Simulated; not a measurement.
# C4H6Se: Born-Oppenheimer dynamics

What does C4H6Se do in its first 25 fs with a Langevin thermostat, with the temperature set to 1000 K?

Method: revPBE/def2-SVP with D3(BJ) with three-body dispersion; program: unnamed code, Gaussian basis.

## Step 1: The geometry

An earlier PBE0-D4 in a triple-zeta def2 set relaxation fixed the geometry.

SMILES `C=CC(C)=[Se]`, 11 atoms, charge 0, spin multiplicity 1.

Atoms are counted from 1 here; the program's logs count them from 0.

Bond lengths: C1–C2 1.337 Å, C1–H6 1.084 Å, C1–H7 1.083 Å, C2–C3 1.449 Å, C2–H8 1.085 Å, C3–C4 1.492 Å, C3–Se5 1.776 Å, C4–H9 1.095 Å, C4–H10 1.087 Å, C4–H11 1.095 Å. Angles: C2–C1–H6 122.3°, C2–C1–H7 120.9°, H6–C1–H7 116.8°, C1–C2–C3 124.5°, C1–C2–H8 120.0°, C3–C2–H8 115.6°, C2–C3–C4 119.0°, C2–C3–Se5 119.4°, C4–C3–Se5 121.6°, C3–C4–H9 110.4°, C3–C4–H10 111.0°, C3–C4–H11 110.4°, H9–C4–H10 109.0°, H9–C4–H11 106.9°, H10–C4–H11 109.0°.

## Step 2: Dynamics

in.yaml reads:

```yaml
crystal:
  periodic: [false, false, false]
  atoms:
    - {symbol: C, position_ang: [-1.554234, -0.589549, 0.178340]}
    - {symbol: C, position_ang: [-0.589798, -0.097390, 0.962189]}
    - {symbol: C, position_ang: [0.705116, 0.347627, 0.488267]}
    - {symbol: C, position_ang: [1.009785, 0.262675, -0.969589]}
    - {symbol: Se, position_ang: [1.890184, 0.979627, 1.650192]}
    - {symbol: H, position_ang: [-1.432574, -0.693171, -0.893661]}
    - {symbol: H, position_ang: [-2.502687, -0.905499, 0.595881]}
    - {symbol: H, position_ang: [-0.752161, -0.010449, 2.031356]}
    - {symbol: H, position_ang: [0.287498, 0.850549, -1.545766]}
    - {symbol: H, position_ang: [2.011666, 0.628087, -1.180014]}
    - {symbol: H, position_ang: [0.927206, -0.772517, -1.317185]}
basis:
  gaussian: {orbitals: def2-SVP}
hamiltonian: {xc: {name: revPBE}, dispersion: d3bjatm}
md: {timestep: 0.5 fs, n_steps: 50, ensemble: nvt_langevin, temperature: 1000, initial_velocities: maxwell_boltzmann, friction: 0.01, seed: 141}
```

Command:

```sh
$ dft run in.yaml --threads 4 --pin off --events-out ev --progress --plain --max-ram 10444MiB
```

The program printed:

```text
Functional definition: revPBE
  name "revPBE"
  cite "Zhang & Yang, Phys. Rev. Lett. 80, 890 (1998) doi:10.1103/PhysRevLett.80.890"
  cite "Perdew, Burke & Ernzerhof, Phys. Rev. Lett. 77, 3865 (1996) doi:10.1103/PhysRevLett.77.3865"
  parameter kappa = 1.245
  parameter beta = 0.06672455060314922
  exchange = pbe_x(kappa = kappa, mu = beta*pi^2/3)
  correlation = pbe_c(beta = beta)
1326 factors; their error is unknown
mean field evaluation 1: about -69560.4202 eV, gradient 7.6e1 eV
mean field evaluation 2: about -69510.6701 eV, gradient 1.5e2 eV
mean field evaluation 4: about -69576.0107 eV, gradient 1.7e1 eV
mean field evaluation 8: about -69576.9612 eV, gradient 2.6e-1 eV
mean field evaluation 16: about -69576.8097 eV, gradient 2.4e-3 eV
mean field -69576.80967564 eV, -2556.9005947243 hartree, gradient 2.7e-5 eV, S^2 0.000000; 1 other end points of the search recorded, 0 dependent functions left out
the calculation of the forces begins
reference -69576.80971555 eV, -2556.9005961911 hartree; 32, 32 occupied and 86, 86 virtual orbitals, 1326 factors
md step     0: t =     0.00 fs  T =   909.1 K  F+E_penalty+E_count = -69577.49314378 eV  E_kin = 1.292600 eV  (44 SCF iters)
these checks for a lower state are left out or cut short: starts, cluster_reference, orbital_swaps, neighbouring_geometries, increment
1326 factors; their error is unknown
mean field -69576.76157335 eV, -2556.8988269978 hartree, gradient 1.4e-5 eV, S^2 0.000000; 0 other end points of the search recorded, 0 dependent functions left out
the calculation of the forces begins
reference -69576.76161317 eV, -2556.8988284613 hartree; 32, 32 occupied and 86, 86 virtual orbitals, 1326 factors
md step     1: t =     0.50 fs  T =   919.1 K  F+E_penalty+E_count = -69577.44639038 eV  E_kin = 1.306863 eV  (34 SCF iters, 3 dispersion substeps)
these checks for a lower state are left out or cut short: starts, cluster_reference, orbital_swaps, neighbouring_geometries, increment
1326 factors; their error is unknown
mean field evaluation 32: about -69576.8083 eV, gradient 1.7e0 eV
mean field -69576.66408498 eV, -2556.8952443663 hartree, gradient 1.4e-5 eV, S^2 0.000000; 0 other end points of the search recorded, 0 dependent functions left out
the calculation of the forces begins
reference -69576.66412471 eV, -2556.8952458262 hartree; 32, 32 occupied and 86, 86 virtual orbitals, 1326 factors
md step     2: t =     1.00 fs  T =   861.0 K  F+E_penalty+E_count = -69577.35014151 eV  E_kin = 1.224179 eV  (34 SCF iters, 3 dispersion substeps)
[... from here on, the SCF cycles and remarks between the steps are left out ...]
md step     3: t =     1.50 fs  T =   760.1 K  F+E_penalty+E_count = -69577.23707883 eV  E_kin = 1.080768 eV  (34 SCF iters, 3 dispersion substeps)
md step     4: t =     2.00 fs  T =   705.3 K  F+E_penalty+E_count = -69577.14733881 eV  E_kin = 1.002840 eV  (33 SCF iters, 3 dispersion substeps)
md step     5: t =     2.50 fs  T =   699.2 K  F+E_penalty+E_count = -69577.10437866 eV  E_kin = 0.994131 eV  (33 SCF iters, 3 dispersion substeps)
md step     6: t =     3.00 fs  T =   703.5 K  F+E_penalty+E_count = -69577.09352004 eV  E_kin = 1.000302 eV  (34 SCF iters, 3 dispersion substeps)
md step     7: t =     3.50 fs  T =   738.0 K  F+E_penalty+E_count = -69577.08814698 eV  E_kin = 1.049293 eV  (34 SCF iters, 3 dispersion substeps)
md step     8: t =     4.00 fs  T =   708.9 K  F+E_penalty+E_count = -69577.05801917 eV  E_kin = 1.007900 eV  (34 SCF iters, 3 dispersion substeps)
md step     9: t =     4.50 fs  T =   697.6 K  F+E_penalty+E_count = -69576.98815682 eV  E_kin = 0.991910 eV  (33 SCF iters, 3 dispersion substeps)
md step    10: t =     5.00 fs  T =   591.0 K  F+E_penalty+E_count = -69576.88331001 eV  E_kin = 0.840287 eV  (33 SCF iters, 3 dispersion substeps)
md step    11: t =     5.50 fs  T =   551.5 K  F+E_penalty+E_count = -69576.76045850 eV  E_kin = 0.784179 eV  (35 SCF iters, 3 dispersion substeps)
md step    12: t =     6.00 fs  T =   455.3 K  F+E_penalty+E_count = -69576.64063651 eV  E_kin = 0.647335 eV  (35 SCF iters, 3 dispersion substeps)
md step    13: t =     6.50 fs  T =   391.2 K  F+E_penalty+E_count = -69576.54170473 eV  E_kin = 0.556279 eV  (35 SCF iters, 3 dispersion substeps)
md step    14: t =     7.00 fs  T =   347.8 K  F+E_penalty+E_count = -69576.47604888 eV  E_kin = 0.494544 eV  (35 SCF iters, 3 dispersion substeps)
md step    15: t =     7.50 fs  T =   363.7 K  F+E_penalty+E_count = -69576.45322774 eV  E_kin = 0.517101 eV  (36 SCF iters, 3 dispersion substeps)
md step    16: t =     8.00 fs  T =   371.9 K  F+E_penalty+E_count = -69576.46325134 eV  E_kin = 0.528758 eV  (36 SCF iters, 3 dispersion substeps)
md step    17: t =     8.50 fs  T =   366.3 K  F+E_penalty+E_count = -69576.49549230 eV  E_kin = 0.520788 eV  (34 SCF iters, 3 dispersion substeps)
md step    18: t =     9.00 fs  T =   417.9 K  F+E_penalty+E_count = -69576.54852972 eV  E_kin = 0.594152 eV  (34 SCF iters, 3 dispersion substeps)
md step    19: t =     9.50 fs  T =   434.2 K  F+E_penalty+E_count = -69576.61671401 eV  E_kin = 0.617423 eV  (34 SCF iters, 3 dispersion substeps)
md step    20: t =    10.00 fs  T =   473.7 K  F+E_penalty+E_count = -69576.69360353 eV  E_kin = 0.673578 eV  (34 SCF iters, 3 dispersion substeps)
md step    21: t =    10.50 fs  T =   485.4 K  F+E_penalty+E_count = -69576.75984922 eV  E_kin = 0.690114 eV  (34 SCF iters, 3 dispersion substeps)
md step    22: t =    11.00 fs  T =   531.9 K  F+E_penalty+E_count = -69576.80589845 eV  E_kin = 0.756333 eV  (33 SCF iters, 3 dispersion substeps)
md step    23: t =    11.50 fs  T =   529.1 K  F+E_penalty+E_count = -69576.83282516 eV  E_kin = 0.752316 eV  (34 SCF iters, 3 dispersion substeps)
md step    24: t =    12.00 fs  T =   525.8 K  F+E_penalty+E_count = -69576.84590875 eV  E_kin = 0.747617 eV  (34 SCF iters, 3 dispersion substeps)
md step    25: t =    12.50 fs  T =   597.4 K  F+E_penalty+E_count = -69576.86020210 eV  E_kin = 0.849388 eV  (47 SCF iters, 3 dispersion substeps)
md step    26: t =    13.00 fs  T =   655.9 K  F+E_penalty+E_count = -69576.89210120 eV  E_kin = 0.932606 eV  (34 SCF iters, 3 dispersion substeps)
md step    27: t =    13.50 fs  T =   679.1 K  F+E_penalty+E_count = -69576.94373475 eV  E_kin = 0.965616 eV  (34 SCF iters, 3 dispersion substeps)
md step    28: t =    14.00 fs  T =   746.3 K  F+E_penalty+E_count = -69577.00201065 eV  E_kin = 1.061172 eV  (34 SCF iters, 3 dispersion substeps)
md step    29: t =    14.50 fs  T =   787.2 K  F+E_penalty+E_count = -69577.04423271 eV  E_kin = 1.119298 eV  (33 SCF iters, 3 dispersion substeps)
md step    30: t =    15.00 fs  T =   753.8 K  F+E_penalty+E_count = -69577.05182621 eV  E_kin = 1.071864 eV  (34 SCF iters, 3 dispersion substeps)
md step    31: t =    15.50 fs  T =   758.7 K  F+E_penalty+E_count = -69577.02251161 eV  E_kin = 1.078792 eV  (34 SCF iters, 3 dispersion substeps)
md step    32: t =    16.00 fs  T =   669.7 K  F+E_penalty+E_count = -69576.96648206 eV  E_kin = 0.952179 eV  (34 SCF iters, 3 dispersion substeps)
md step    33: t =    16.50 fs  T =   660.3 K  F+E_penalty+E_count = -69576.90009873 eV  E_kin = 0.938885 eV  (33 SCF iters, 3 dispersion substeps)
md step    34: t =    17.00 fs  T =   657.0 K  F+E_penalty+E_count = -69576.83165317 eV  E_kin = 0.934196 eV  (34 SCF iters, 3 dispersion substeps)
md step    35: t =    17.50 fs  T =   599.2 K  F+E_penalty+E_count = -69576.77555416 eV  E_kin = 0.852026 eV  (34 SCF iters, 3 dispersion substeps)
md step    36: t =    18.00 fs  T =   584.4 K  F+E_penalty+E_count = -69576.73917747 eV  E_kin = 0.830996 eV  (34 SCF iters, 3 dispersion substeps)
md step    37: t =    18.50 fs  T =   609.8 K  F+E_penalty+E_count = -69576.72253564 eV  E_kin = 0.867009 eV  (33 SCF iters, 3 dispersion substeps)
md step    38: t =    19.00 fs  T =   579.4 K  F+E_penalty+E_count = -69576.72174684 eV  E_kin = 0.823841 eV  (34 SCF iters, 3 dispersion substeps)
md step    39: t =    19.50 fs  T =   532.4 K  F+E_penalty+E_count = -69576.73317404 eV  E_kin = 0.757065 eV  (34 SCF iters, 3 dispersion substeps)
md step    40: t =    20.00 fs  T =   547.2 K  F+E_penalty+E_count = -69576.76294990 eV  E_kin = 0.778087 eV  (34 SCF iters, 3 dispersion substeps)
md step    41: t =    20.50 fs  T =   611.6 K  F+E_penalty+E_count = -69576.81205711 eV  E_kin = 0.869580 eV  (34 SCF iters, 3 dispersion substeps)
md step    42: t =    21.00 fs  T =   678.3 K  F+E_penalty+E_count = -69576.86543974 eV  E_kin = 0.964421 eV  (34 SCF iters, 3 dispersion substeps)
md step    43: t =    21.50 fs  T =   724.0 K  F+E_penalty+E_count = -69576.91303539 eV  E_kin = 1.029399 eV  (34 SCF iters, 3 dispersion substeps)
md step    44: t =    22.00 fs  T =   720.6 K  F+E_penalty+E_count = -69576.93992400 eV  E_kin = 1.024557 eV  (34 SCF iters, 3 dispersion substeps)
md step    45: t =    22.50 fs  T =   695.5 K  F+E_penalty+E_count = -69576.93377627 eV  E_kin = 0.988891 eV  (34 SCF iters, 3 dispersion substeps)
md step    46: t =    23.00 fs  T =   677.7 K  F+E_penalty+E_count = -69576.89791074 eV  E_kin = 0.963624 eV  (34 SCF iters, 3 dispersion substeps)
md step    47: t =    23.50 fs  T =   628.6 K  F+E_penalty+E_count = -69576.85220741 eV  E_kin = 0.893825 eV  (34 SCF iters, 3 dispersion substeps)
md step    48: t =    24.00 fs  T =   567.0 K  F+E_penalty+E_count = -69576.82324717 eV  E_kin = 0.806261 eV  (33 SCF iters, 3 dispersion substeps)
md step    49: t =    24.50 fs  T =   534.3 K  F+E_penalty+E_count = -69576.81905868 eV  E_kin = 0.759760 eV  (34 SCF iters, 3 dispersion substeps)
these checks for a lower state are left out or cut short: starts, cluster_reference, orbital_swaps, neighbouring_geometries, increment
1326 factors; their error is unknown
mean field -69576.16948937 eV, -2556.8770683129 hartree, gradient 2.1e-5 eV, S^2 0.000000; 0 other end points of the search recorded, 0 dependent functions left out
the calculation of the forces begins
reference -69576.16953022 eV, -2556.8770698139 hartree; 32, 32 occupied and 86, 86 virtual orbitals, 1326 factors
1326 factors; their error is unknown
mean field evaluation 416: about -69576.1695 eV, gradient 5.5e-3 eV
mean field -69576.16948937 eV, -2556.8770683129 hartree, gradient 2.5e-5 eV, S^2 0.000000; 2 other end points of the search recorded, 0 dependent functions left out
the calculation of the forces begins
reference -69576.16953022 eV, -2556.8770698139 hartree; 32, 32 occupied and 86, 86 virtual orbitals, 1326 factors
md step    50: t =    25.00 fs  T =   575.2 K  F+E_penalty+E_count = -69576.83144992 eV  E_kin = 0.817888 eV  (52 SCF iters, 3 dispersion substeps)
Total energy: -69576.83149077 eV, -2556.9013964154 hartree
Atom 0 at    -1.621684    -0.718099     0.166775 Å, force     1.860592     0.975911    -0.585011 eV/Å
Atom 1 at    -0.665160    -0.241097     1.038957 Å, force    -1.330052    -1.394364     0.916990 eV/Å
Atom 2 at     0.545709     0.319292     0.558374 Å, force     2.233684     2.283998    -1.114635 eV/Å
Atom 3 at     1.018893     0.534796    -0.935791 Å, force    -1.457947    -1.237356     0.835721 eV/Å
Atom 4 at     1.848713     0.977398     1.642790 Å, force    -0.299282    -0.223646     0.986639 eV/Å
Atom 5 at    -1.515715    -0.608145    -0.946008 Å, force    -0.060278    -0.023938     0.722388 eV/Å
Atom 6 at    -2.432424    -1.278243     0.537350 Å, force    -1.629763    -0.818688     0.546344 eV/Å
Atom 7 at    -0.789832    -0.446852     2.197877 Å, force     0.332911     0.584689    -2.088527 eV/Å
Atom 8 at     0.693327     1.360607    -1.591785 Å, force    -0.663314     0.358216     0.501962 eV/Å
Atom 9 at     2.081085     0.602071    -0.867043 Å, force     1.285776     0.198244    -0.071395 eV/Å
Atom 10 at     0.811137    -0.386552    -1.473264 Å, force    -0.272326    -0.703067    -0.650476 eV/Å
Dipole moment:    -0.409393    -0.233718    -0.352881 e Å
```

It took 57 s on 4 threads of Arm Neoverse V2, shared host.

## Step 3: Frames and traces

One row in 4; energies are counted from the first frame:

```csv
time (fs),T (K),potential (meV),C1–H7 (Å)
0.0,909,0.0,1.083
2.0,705,345.8,1.022
4.0,709,435.1,1.088
6.0,455,852.5,1.186
8.0,372,1029.9,1.212
10.0,474,799.5,1.139
12.0,526,647.2,1.044
14.0,746,491.1,1.043
16.0,670,526.7,1.130
18.0,584,754.0,1.187
20.0,547,730.2,1.163
22.0,721,553.2,1.075
24.0,567,669.9,1.030
```

Positions (Å) and forces (eV/Å) at 25.0 fs:

```xyz
11

C    -1.622   -0.718    0.167    1.861    0.976   -0.585
C    -0.665   -0.241    1.039   -1.330   -1.394    0.917
C     0.546    0.319    0.558    2.234    2.284   -1.115
C     1.019    0.535   -0.936   -1.458   -1.237    0.836
Se    1.849    0.977    1.643   -0.299   -0.224    0.987
H    -1.516   -0.608   -0.946   -0.060   -0.024    0.722
H    -2.432   -1.278    0.537   -1.630   -0.819    0.546
H    -0.790   -0.447    2.198    0.333    0.585   -2.089
H     0.693    1.361   -1.592   -0.663    0.358    0.502
H     2.081    0.602   -0.867    1.286    0.198   -0.071
H     0.811   -0.387   -1.473   -0.272   -0.703   -0.650
```

## Step 4: What came out

| quantity | value |
| --- | --- |
| length | 50 steps of 0.5 fs |
| temperature, first and last frame | 909, 575 K |
| temperature, second half | mean 647 K, from 532 to 787 K |
| swing of the potential | 1040 meV |
| range of C1–H7 | 1.022 to 1.215 Å |

The temperature starts at 909 K and ranges from 348 to 919 K; in so small a system it swings widely. C1–H7 swings most, by 0.19 Å; no bond breaks. A run of 25 fs gives no averages.
